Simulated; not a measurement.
# WHO (sextet): PBE, r2SCAN, PBE0, B3LYP over vertical spin and charge gaps and displaced geometries, def2-SVP, part 2 of 3

The steps go on from the part before.

### Step 15. r2SCAN, displaced geometry v2

Input file in.yaml:

```yaml
crystal:
  periodic: [false, false, false]
  atoms:
    - {symbol: W, position_ang: [0.013577, -0.016807, 0.150838]}
    - {symbol: O, position_ang: [-0.151297, 0.106693, -1.805227]}
    - {symbol: H, position_ang: [-0.074677, 1.371815, 1.143483]}
basis:
  gaussian: {orbitals: def2-SVP}
magnetization: {spin_polarized: true, initial_magnetization: 5}
hamiltonian: {xc: {name: r2SCAN}}
output: {forces: true}
```

Started as:

```bash
dft run in.yaml --threads 1 --pin off --events-out ev --progress --plain --max-ram 2393MiB
```

Standard output:

```text
Functional definition: r2SCAN
  name "r2SCAN"
  cite "Furness, Kaplan, Ning, Perdew & Sun, J. Phys. Chem. Lett. 11, 8208 (2020) doi:10.1021/acs.jpclett.0c02405"
  cite "Furness, Kaplan, Ning, Perdew & Sun, J. Phys. Chem. Lett. 11, 9248 (2020) doi:10.1021/acs.jpclett.0c03077"
  parent r2scan
  parameter k0 = 0.174
  parameter k1 = 0.065
  parameter a1 = 4.9479
  exchange = r2scan_x(k0 = k0, k1 = k1, a1 = a1)
  correlation = r2scan_c
508 factors; their error is unknown
mean field evaluation 1: about -3880.0906 eV, gradient 2.1e1 eV
mean field evaluation 2: about -3867.8396 eV, gradient 5.7e1 eV
mean field evaluation 4: about -3882.1142 eV, gradient 5.0e0 eV
mean field evaluation 8: about -3882.2557 eV, gradient 1.0e-1 eV
mean field evaluation 16: about -3882.2321 eV, gradient 1.6e-3 eV
mean field evaluation 32: about -3882.2387 eV, gradient 2.0e-1 eV
mean field evaluation 64: about -3880.7937 eV, gradient 5.3e0 eV
mean field evaluation 96: about -3882.2365 eV, gradient 1.5e-1 eV
mean field -3882.23944134 eV, -142.6696679929 hartree, gradient 2.8e-8 eV, S^2 8.766487; 11 other end points of the search recorded, 0 dependent functions left out
the calculation of the forces begins
reference -3882.23946881 eV, -142.6696690024 hartree; 14, 9 occupied and 37, 42 virtual orbitals, 508 factors
Total energy: -3882.23946881 eV, -142.6696690024 hartree
Atom 0 at     0.013577    -0.016807     0.150838 Å, force     0.006020    -0.035260     0.024000 eV/Å
Atom 1 at    -0.151297     0.106693    -1.805227 Å, force    -0.007663    -0.058025    -0.189251 eV/Å
Atom 2 at    -0.074677     1.371815     1.143483 Å, force     0.001642     0.093284     0.165251 eV/Å
Dipole moment:     0.054594    -0.309261     0.320461 e Å
```

Run time: 53 s. Hardware: 1 thread of Arm Neoverse V1, shared host.

From the report: ⟨S²⟩ of the determinant 8.766 (pure sextet: 8.75).

From charge 0, sextet: +0.002 eV.

### Step 16. PBE0, charge 0, sextet

Input file in.yaml:

```yaml
crystal:
  periodic: [false, false, false]
  atoms:
    - {symbol: W, position_ang: [0.000000, -0.016260, 0.151778]}
    - {symbol: O, position_ang: [0.000000, 0.098866, -1.815880]}
    - {symbol: H, position_ang: [0.000000, 1.396412, 1.141010]}
basis:
  gaussian: {orbitals: def2-SVP}
magnetization: {spin_polarized: true, initial_magnetization: 5}
hamiltonian: {xc: {name: PBE0}}
output: {forces: true, orbitals: {seedname: orbitals}}
```

The command is unchanged.

Standard output:

```text
Functional definition: PBE0
  name "PBE0"
  cite "Adamo & Barone, J. Chem. Phys. 110, 6158 (1999) doi:10.1063/1.478522"
  cite "Perdew, Burke & Ernzerhof, Phys. Rev. Lett. 77, 3865 (1996) doi:10.1103/PhysRevLett.77.3865"
  parent pbe
  parameter a = 0.25
  parameter kappa = 0.804
  parameter beta = 0.06672455060314922
  exchange = (1 - a)*pbe_x(kappa = kappa, mu = beta*pi^2/3) + a*exact_x
  correlation = pbe_c(beta = beta)
498 factors; integrals over basis functions are off by at most 9.4e-4 eV
mean field evaluation 1: about -3877.7852 eV, gradient 1.9e1 eV
mean field evaluation 2: about -3873.9465 eV, gradient 3.6e1 eV
mean field evaluation 4: about -3879.5123 eV, gradient 1.8e0 eV
mean field evaluation 8: about -3879.6162 eV, gradient 3.2e-1 eV
mean field evaluation 16: about -3879.6209 eV, gradient 1.5e-2 eV
mean field evaluation 32: about -3879.6244 eV, gradient 5.2e-1 eV
mean field evaluation 64: about -3879.6468 eV, gradient 1.4e0 eV
mean field -3879.65806466 eV, -142.5748041495 hartree, gradient 1.5e-8 eV, S^2 8.766061; 3 other end points of the search recorded, 0 dependent functions left out
the calculation of the forces begins
reference -3879.65810041 eV, -142.5748054633 hartree; 14, 9 occupied and 37, 42 virtual orbitals, 498 factors
Total energy: -3879.65810041 eV, -142.5748054633 hartree
Atom 0 at     0.000000    -0.016260     0.151778 Å, force     0.000000     0.025612     0.189286 eV/Å
Atom 1 at     0.000000     0.098866    -1.815880 Å, force    -0.000000     0.000575    -0.185243 eV/Å
Atom 2 at     0.000000     1.396412     1.141010 Å, force    -0.000000    -0.026187    -0.004043 eV/Å
Dipole moment:    -0.000000    -0.349542     0.336432 e Å
```

Wall time 14 s (1 thread of Arm Neoverse V1, shared host).

From the report: ⟨S²⟩ of the determinant 8.766 (pure sextet: 8.75).

### Step 17. PBE0, charge 0, quartet

in.yaml, as its differences from that of step 16:

```diff
@@ -8,3 +8,3 @@
   gaussian: {orbitals: def2-SVP}
-magnetization: {spin_polarized: true, initial_magnetization: 5}
+magnetization: {spin_polarized: true, initial_magnetization: 3}
 hamiltonian: {xc: {name: PBE0}}
```

The command is unchanged.

Standard output:

```text
Functional definition: PBE0
  name "PBE0"
  cite "Adamo & Barone, J. Chem. Phys. 110, 6158 (1999) doi:10.1063/1.478522"
  cite "Perdew, Burke & Ernzerhof, Phys. Rev. Lett. 77, 3865 (1996) doi:10.1103/PhysRevLett.77.3865"
  parent pbe
  parameter a = 0.25
  parameter kappa = 0.804
  parameter beta = 0.06672455060314922
  exchange = (1 - a)*pbe_x(kappa = kappa, mu = beta*pi^2/3) + a*exact_x
  correlation = pbe_c(beta = beta)
498 factors; integrals over basis functions are off by at most 9.4e-4 eV
mean field evaluation 1: about -3872.1050 eV, gradient 4.5e1 eV
mean field evaluation 2: about -3679.8424 eV, gradient 1.5e2 eV
mean field evaluation 4: about -3880.8631 eV, gradient 1.0e1 eV
mean field evaluation 8: about -3881.3807 eV, gradient 5.5e-1 eV
mean field evaluation 16: about -3881.4729 eV, gradient 1.9e-2 eV
mean field evaluation 32: about -3879.6792 eV, gradient 7.0e0 eV
mean field -3881.47286329 eV, -142.6414967690 hartree, gradient 3.4e-5 eV, S^2 4.005418; 3 other end points of the search recorded, 0 dependent functions left out
the calculation of the forces begins
reference -3881.47289839 eV, -142.6414980590 hartree; 13, 10 occupied and 38, 41 virtual orbitals, 498 factors
Total energy: -3881.47289839 eV, -142.6414980590 hartree
Atom 0 at     0.000000    -0.016260     0.151778 Å, force     0.000000     0.526682    -7.038335 eV/Å
Atom 1 at     0.000000     0.098866    -1.815880 Å, force    -0.000000    -0.489536     6.948791 eV/Å
Atom 2 at     0.000000     1.396412     1.141010 Å, force    -0.000000    -0.037146     0.089545 eV/Å
Dipole moment:    -0.000000    -0.337497     0.754243 e Å
```

Run time: 3.5 s. Hardware: 1 thread of Arm Neoverse V1, shared host.

From the report: ⟨S²⟩ of the determinant 4.005 (pure quartet: 3.75).

From charge 0, sextet: -1.815 eV.

### Step 18. PBE0, charge 0, octet

in.yaml, as its differences from that of step 17:

```diff
@@ -8,4 +8,4 @@
   gaussian: {orbitals: def2-SVP}
-magnetization: {spin_polarized: true, initial_magnetization: 3}
+magnetization: {spin_polarized: true, initial_magnetization: 7}
 hamiltonian: {xc: {name: PBE0}}
-output: {forces: true, orbitals: {seedname: orbitals}}
+output: {orbitals: {seedname: orbitals}}
```

The command is unchanged.

Standard output (excerpt; [...] marks lines left out):

```text
Functional definition: PBE0
  name "PBE0"
  cite "Adamo & Barone, J. Chem. Phys. 110, 6158 (1999) doi:10.1063/1.478522"
  cite "Perdew, Burke & Ernzerhof, Phys. Rev. Lett. 77, 3865 (1996) doi:10.1103/PhysRevLett.77.3865"
  parent pbe
[...]
498 factors; integrals over basis functions are off by at most 9.4e-4 eV
[...]
mean field -3875.24091167 eV, -142.4124767711 hartree, gradient 1.8e-6 eV, S^2 15.759154; 4 other end points of the search recorded, 0 dependent functions left out
reference -3875.24094919 eV, -142.4124781501 hartree; 15, 8 occupied and 36, 43 virtual orbitals, 498 factors
Total energy: -3875.24094919 eV, -142.4124781501 hartree
```

Run time: 4.7 s. Hardware: 1 thread of Arm Neoverse V1, shared host.

From the report: ⟨S²⟩ of the determinant 15.759 (pure octet: 15.75).

From charge 0, sextet: +4.417 eV.

### Step 19. PBE0, charge 1, quintet

in.yaml, as its differences from that of step 18:

```diff
@@ -8,4 +8,5 @@
   gaussian: {orbitals: def2-SVP}
-magnetization: {spin_polarized: true, initial_magnetization: 7}
+total_charge: 1
+magnetization: {spin_polarized: true, initial_magnetization: 4}
 hamiltonian: {xc: {name: PBE0}}
-output: {orbitals: {seedname: orbitals}}
+output: {forces: true, orbitals: {seedname: orbitals}}
```

The command is unchanged.

Standard output:

```text
Functional definition: PBE0
  name "PBE0"
  cite "Adamo & Barone, J. Chem. Phys. 110, 6158 (1999) doi:10.1063/1.478522"
  cite "Perdew, Burke & Ernzerhof, Phys. Rev. Lett. 77, 3865 (1996) doi:10.1103/PhysRevLett.77.3865"
  parent pbe
  parameter a = 0.25
  parameter kappa = 0.804
  parameter beta = 0.06672455060314922
  exchange = (1 - a)*pbe_x(kappa = kappa, mu = beta*pi^2/3) + a*exact_x
  correlation = pbe_c(beta = beta)
498 factors; integrals over basis functions are off by at most 9.4e-4 eV
mean field evaluation 1: about -3841.9487 eV, gradient 7.6e1 eV
mean field evaluation 2: about -3545.8763 eV, gradient 1.8e2 eV
mean field evaluation 4: about -3869.6428 eV, gradient 1.6e1 eV
mean field evaluation 8: about -3871.3941 eV, gradient 1.2e0 eV
mean field evaluation 16: about -3871.4899 eV, gradient 2.8e-2 eV
mean field evaluation 32: about -3871.4900 eV, gradient 7.9e-5 eV
mean field -3871.48995410 eV, -142.2746316231 hartree, gradient 1.3e-5 eV, S^2 6.013337; 4 other end points of the search recorded, 0 dependent functions left out
the calculation of the forces begins
reference -3871.48998968 eV, -142.2746329306 hartree; 13, 9 occupied and 38, 42 virtual orbitals, 498 factors
Total energy: -3871.48998968 eV, -142.2746329306 hartree
Atom 0 at     0.000000    -0.016260     0.151778 Å, force     0.000000     0.687034    -2.618451 eV/Å
Atom 1 at     0.000000     0.098866    -1.815880 Å, force    -0.000000    -0.163486     3.002008 eV/Å
Atom 2 at     0.000000     1.396412     1.141010 Å, force     0.000000    -0.523548    -0.383557 eV/Å
Dipole moment:    -0.000000    -0.240882     0.498526 e Å
```

It took 5.5 s on 1 thread of Arm Neoverse V1, shared host.

From the report: ⟨S²⟩ of the determinant 6.013 (pure quintet: 6.00).

From charge 0, sextet: +8.168 eV.

### Step 20. PBE0, charge 1, septet

in.yaml, as its differences from that of step 19:

```diff
@@ -9,3 +9,3 @@
 total_charge: 1
-magnetization: {spin_polarized: true, initial_magnetization: 4}
+magnetization: {spin_polarized: true, initial_magnetization: 6}
 hamiltonian: {xc: {name: PBE0}}
```

The command is unchanged.

Standard output:

```text
Functional definition: PBE0
  name "PBE0"
  cite "Adamo & Barone, J. Chem. Phys. 110, 6158 (1999) doi:10.1063/1.478522"
  cite "Perdew, Burke & Ernzerhof, Phys. Rev. Lett. 77, 3865 (1996) doi:10.1103/PhysRevLett.77.3865"
  parent pbe
  parameter a = 0.25
  parameter kappa = 0.804
  parameter beta = 0.06672455060314922
  exchange = (1 - a)*pbe_x(kappa = kappa, mu = beta*pi^2/3) + a*exact_x
  correlation = pbe_c(beta = beta)
498 factors; integrals over basis functions are off by at most 9.4e-4 eV
mean field evaluation 1: about -3860.1454 eV, gradient 4.3e1 eV
mean field evaluation 2: about -3764.1866 eV, gradient 1.3e2 eV
mean field evaluation 4: about -3868.1110 eV, gradient 1.1e1 eV
mean field evaluation 8: about -3868.8018 eV, gradient 3.8e-1 eV
mean field evaluation 16: about -3868.8668 eV, gradient 1.0e-2 eV
mean field evaluation 32: about -3868.8668 eV, gradient 1.6e-5 eV
mean field -3868.86683320 eV, -142.1782337080 hartree, gradient 1.6e-5 eV, S^2 12.014015; 4 other end points of the search recorded, 0 dependent functions left out
the calculation of the forces begins
reference -3868.86686892 eV, -142.1782350205 hartree; 14, 8 occupied and 37, 43 virtual orbitals, 498 factors
Total energy: -3868.86686892 eV, -142.1782350205 hartree
Atom 0 at     0.000000    -0.016260     0.151778 Å, force    -0.000000    -0.341436     0.724231 eV/Å
Atom 1 at     0.000000     0.098866    -1.815880 Å, force     0.000000    -0.223520    -1.558154 eV/Å
Atom 2 at     0.000000     1.396412     1.141010 Å, force     0.000000     0.564957     0.833923 eV/Å
Dipole moment:    -0.000000     0.010361     0.320073 e Å
```

Wall time 4.3 s (1 thread of Arm Neoverse V1, shared host).

From the report: ⟨S²⟩ of the determinant 12.014 (pure septet: 12.00).

From charge 0, sextet: +10.791 eV.

### Step 21. PBE0, displaced geometry v1

Input file in.yaml:

```yaml
crystal:
  periodic: [false, false, false]
  atoms:
    - {symbol: W, position_ang: [-0.000170, -0.015191, 0.152937]}
    - {symbol: O, position_ang: [-0.001003, 0.083792, -1.825875]}
    - {symbol: H, position_ang: [0.046961, 1.440648, 1.088402]}
basis:
  gaussian: {orbitals: def2-SVP}
magnetization: {spin_polarized: true, initial_magnetization: 5}
hamiltonian: {xc: {name: PBE0}}
output: {orbitals: {seedname: orbitals}}
```

Same command.

Standard output (excerpt; [...] marks lines left out):

```text
Functional definition: PBE0
  name "PBE0"
  cite "Adamo & Barone, J. Chem. Phys. 110, 6158 (1999) doi:10.1063/1.478522"
  cite "Perdew, Burke & Ernzerhof, Phys. Rev. Lett. 77, 3865 (1996) doi:10.1103/PhysRevLett.77.3865"
  parent pbe
[...]
497 factors; integrals over basis functions are off by at most 1.1e-3 eV
[...]
mean field -3879.65603530 eV, -142.5747295721 hartree, gradient 6.2e-6 eV, S^2 8.766418; 3 other end points of the search recorded, 0 dependent functions left out
reference -3879.65607101 eV, -142.5747308843 hartree; 14, 9 occupied and 37, 42 virtual orbitals, 497 factors
Total energy: -3879.65607101 eV, -142.5747308843 hartree
```

Wall time 9.5 s (1 thread of Arm Neoverse V1, shared host).

From the report: ⟨S²⟩ of the determinant 8.766 (pure sextet: 8.75).

From charge 0, sextet: +0.002 eV.

### Step 22. PBE0, displaced geometry v2

Input file in.yaml:

```yaml
crystal:
  periodic: [false, false, false]
  atoms:
    - {symbol: W, position_ang: [0.013577, -0.016807, 0.150838]}
    - {symbol: O, position_ang: [-0.151297, 0.106693, -1.805227]}
    - {symbol: H, position_ang: [-0.074677, 1.371815, 1.143483]}
basis:
  gaussian: {orbitals: def2-SVP}
magnetization: {spin_polarized: true, initial_magnetization: 5}
hamiltonian: {xc: {name: PBE0}}
output: {forces: true, orbitals: {seedname: orbitals}}
```

Same command.

Standard output:

```text
Functional definition: PBE0
  name "PBE0"
  cite "Adamo & Barone, J. Chem. Phys. 110, 6158 (1999) doi:10.1063/1.478522"
  cite "Perdew, Burke & Ernzerhof, Phys. Rev. Lett. 77, 3865 (1996) doi:10.1103/PhysRevLett.77.3865"
  parent pbe
  parameter a = 0.25
  parameter kappa = 0.804
  parameter beta = 0.06672455060314922
  exchange = (1 - a)*pbe_x(kappa = kappa, mu = beta*pi^2/3) + a*exact_x
  correlation = pbe_c(beta = beta)
498 factors; integrals over basis functions are off by at most 9.4e-4 eV
mean field evaluation 1: about -3877.8214 eV, gradient 1.9e1 eV
mean field evaluation 2: about -3874.4475 eV, gradient 3.4e1 eV
mean field evaluation 4: about -3879.5165 eV, gradient 1.7e0 eV
mean field evaluation 8: about -3879.6180 eV, gradient 3.0e-1 eV
mean field evaluation 16: about -3879.6221 eV, gradient 1.4e-2 eV
mean field evaluation 32: about -3879.6252 eV, gradient 5.2e-1 eV
mean field evaluation 64: about -3879.6557 eV, gradient 5.1e-8 eV
mean field -3879.65570404 eV, -142.5747173985 hartree, gradient 6.9e-9 eV, S^2 8.765543; 4 other end points of the search recorded, 0 dependent functions left out
the calculation of the forces begins
reference -3879.65573979 eV, -142.5747187122 hartree; 14, 9 occupied and 37, 42 virtual orbitals, 498 factors
Total energy: -3879.65573979 eV, -142.5747187122 hartree
Atom 0 at     0.013577    -0.016807     0.150838 Å, force     0.032757    -0.167146     0.168690 eV/Å
Atom 1 at    -0.151297     0.106693    -1.805227 Å, force    -0.023626     0.011049    -0.290551 eV/Å
Atom 2 at    -0.074677     1.371815     1.143483 Å, force    -0.009131     0.156097     0.121861 eV/Å
Dipole moment:     0.066148    -0.343239     0.331824 e Å
```

It took 15 s on 1 thread of Arm Neoverse V1, shared host.

From the report: ⟨S²⟩ of the determinant 8.766 (pure sextet: 8.75).

From charge 0, sextet: +0.002 eV.

### Step 23. B3LYP, charge 0, sextet

Input file in.yaml:

```yaml
crystal:
  periodic: [false, false, false]
  atoms:
    - {symbol: W, position_ang: [0.000000, -0.016260, 0.151778]}
    - {symbol: O, position_ang: [0.000000, 0.098866, -1.815880]}
    - {symbol: H, position_ang: [0.000000, 1.396412, 1.141010]}
basis:
  gaussian: {orbitals: def2-SVP}
magnetization: {spin_polarized: true, initial_magnetization: 5}
hamiltonian: {xc: {name: B3LYP}}
```

The command is unchanged.

Standard output (excerpt; [...] marks lines left out):

```text
Functional definition: B3LYP
  name "B3LYP"
  cite "Stephens, Devlin, Chabalowski & Frisch, J. Phys. Chem. 98, 11623 (1994) doi:10.1021/j100096a001"
  cite "Becke, Phys. Rev. A 38, 3098 (1988) doi:10.1103/PhysRevA.38.3098"
  cite "Lee, Yang & Parr, Phys. Rev. B 37, 785 (1988) doi:10.1103/PhysRevB.37.785"
  cite "Vosko, Wilk & Nusair, Can. J. Phys. 58, 1200 (1980) doi:10.1139/p80-159"
[...]
498 factors; integrals over basis functions are off by at most 9.4e-4 eV
[...]
mean field -3882.68364549 eV, -142.6859921944 hartree, gradient 8.8e-6 eV, S^2 8.759611; 6 other end points of the search recorded, 0 dependent functions left out
reference -3882.68385931 eV, -142.6860000521 hartree; 14, 9 occupied and 37, 42 virtual orbitals, 498 factors
Total energy: -3882.68385931 eV, -142.6860000521 hartree
```

It took 10 s on 1 thread of Arm Neoverse V1, shared host.

From the report: ⟨S²⟩ of the determinant 8.760 (pure sextet: 8.75).

### Step 24. B3LYP, charge 0, quartet

in.yaml, as its differences from that of step 23:

```diff
@@ -8,3 +8,3 @@
   gaussian: {orbitals: def2-SVP}
-magnetization: {spin_polarized: true, initial_magnetization: 5}
+magnetization: {spin_polarized: true, initial_magnetization: 3}
 hamiltonian: {xc: {name: B3LYP}}
```

Launched as before.

Standard output (excerpt; [...] marks lines left out):

```text
Functional definition: B3LYP
  name "B3LYP"
  cite "Stephens, Devlin, Chabalowski & Frisch, J. Phys. Chem. 98, 11623 (1994) doi:10.1021/j100096a001"
  cite "Becke, Phys. Rev. A 38, 3098 (1988) doi:10.1103/PhysRevA.38.3098"
  cite "Lee, Yang & Parr, Phys. Rev. B 37, 785 (1988) doi:10.1103/PhysRevB.37.785"
  cite "Vosko, Wilk & Nusair, Can. J. Phys. 58, 1200 (1980) doi:10.1139/p80-159"
[...]
498 factors; integrals over basis functions are off by at most 9.4e-4 eV
[...]
mean field -3884.74440601 eV, -142.7617237466 hartree, gradient 1.0e-5 eV, S^2 3.889253; 3 other end points of the search recorded, 0 dependent functions left out
reference -3884.74462050 eV, -142.7617316291 hartree; 13, 10 occupied and 38, 41 virtual orbitals, 498 factors
Total energy: -3884.74462050 eV, -142.7617316291 hartree
```

Wall time 3.4 s (1 thread of Arm Neoverse V1, shared host).

From the report: ⟨S²⟩ of the determinant 3.889 (pure quartet: 3.75).

From charge 0, sextet: -2.061 eV.

### Step 25. B3LYP, charge 0, octet

in.yaml, as its differences from that of step 24:

```diff
@@ -8,3 +8,3 @@
   gaussian: {orbitals: def2-SVP}
-magnetization: {spin_polarized: true, initial_magnetization: 3}
+magnetization: {spin_polarized: true, initial_magnetization: 7}
 hamiltonian: {xc: {name: B3LYP}}
```

Same command.

Standard output (excerpt; [...] marks lines left out):

```text
Functional definition: B3LYP
  name "B3LYP"
  cite "Stephens, Devlin, Chabalowski & Frisch, J. Phys. Chem. 98, 11623 (1994) doi:10.1021/j100096a001"
  cite "Becke, Phys. Rev. A 38, 3098 (1988) doi:10.1103/PhysRevA.38.3098"
  cite "Lee, Yang & Parr, Phys. Rev. B 37, 785 (1988) doi:10.1103/PhysRevB.37.785"
  cite "Vosko, Wilk & Nusair, Can. J. Phys. 58, 1200 (1980) doi:10.1139/p80-159"
[...]
498 factors; integrals over basis functions are off by at most 9.4e-4 eV
[...]
mean field -3878.09888327 eV, -142.5175052903 hartree, gradient 8.6e-6 eV, S^2 15.759547; 4 other end points of the search recorded, 0 dependent functions left out
reference -3878.09909688 eV, -142.5175131402 hartree; 15, 8 occupied and 36, 43 virtual orbitals, 498 factors
Total energy: -3878.09909688 eV, -142.5175131402 hartree
```

It took 4.6 s on 1 thread of Arm Neoverse V1, shared host.

From the report: ⟨S²⟩ of the determinant 15.760 (pure octet: 15.75).

From charge 0, sextet: +4.585 eV.

### Step 26. B3LYP, charge 1, quintet

in.yaml, as its differences from that of step 25:

```diff
@@ -8,3 +8,4 @@
   gaussian: {orbitals: def2-SVP}
-magnetization: {spin_polarized: true, initial_magnetization: 7}
+total_charge: 1
+magnetization: {spin_polarized: true, initial_magnetization: 4}
 hamiltonian: {xc: {name: B3LYP}}
```

Same command.

Standard output (excerpt; [...] marks lines left out):

```text
Functional definition: B3LYP
  name "B3LYP"
  cite "Stephens, Devlin, Chabalowski & Frisch, J. Phys. Chem. 98, 11623 (1994) doi:10.1021/j100096a001"
  cite "Becke, Phys. Rev. A 38, 3098 (1988) doi:10.1103/PhysRevA.38.3098"
  cite "Lee, Yang & Parr, Phys. Rev. B 37, 785 (1988) doi:10.1103/PhysRevB.37.785"
  cite "Vosko, Wilk & Nusair, Can. J. Phys. 58, 1200 (1980) doi:10.1139/p80-159"
[...]
498 factors; integrals over basis functions are off by at most 9.4e-4 eV
[...]
mean field -3874.63864808 eV, -142.3903439924 hartree, gradient 8.4e-6 eV, S^2 6.005708; 7 other end points of the search recorded, 0 dependent functions left out
reference -3874.63886495 eV, -142.3903519624 hartree; 13, 9 occupied and 38, 42 virtual orbitals, 498 factors
Total energy: -3874.63886495 eV, -142.3903519624 hartree
```

It took 10 s on 1 thread of Arm Neoverse V1, shared host.

From the report: ⟨S²⟩ of the determinant 6.006 (pure quintet: 6.00).

From charge 0, sextet: +8.045 eV.

(Continued in part 3 of 3.)
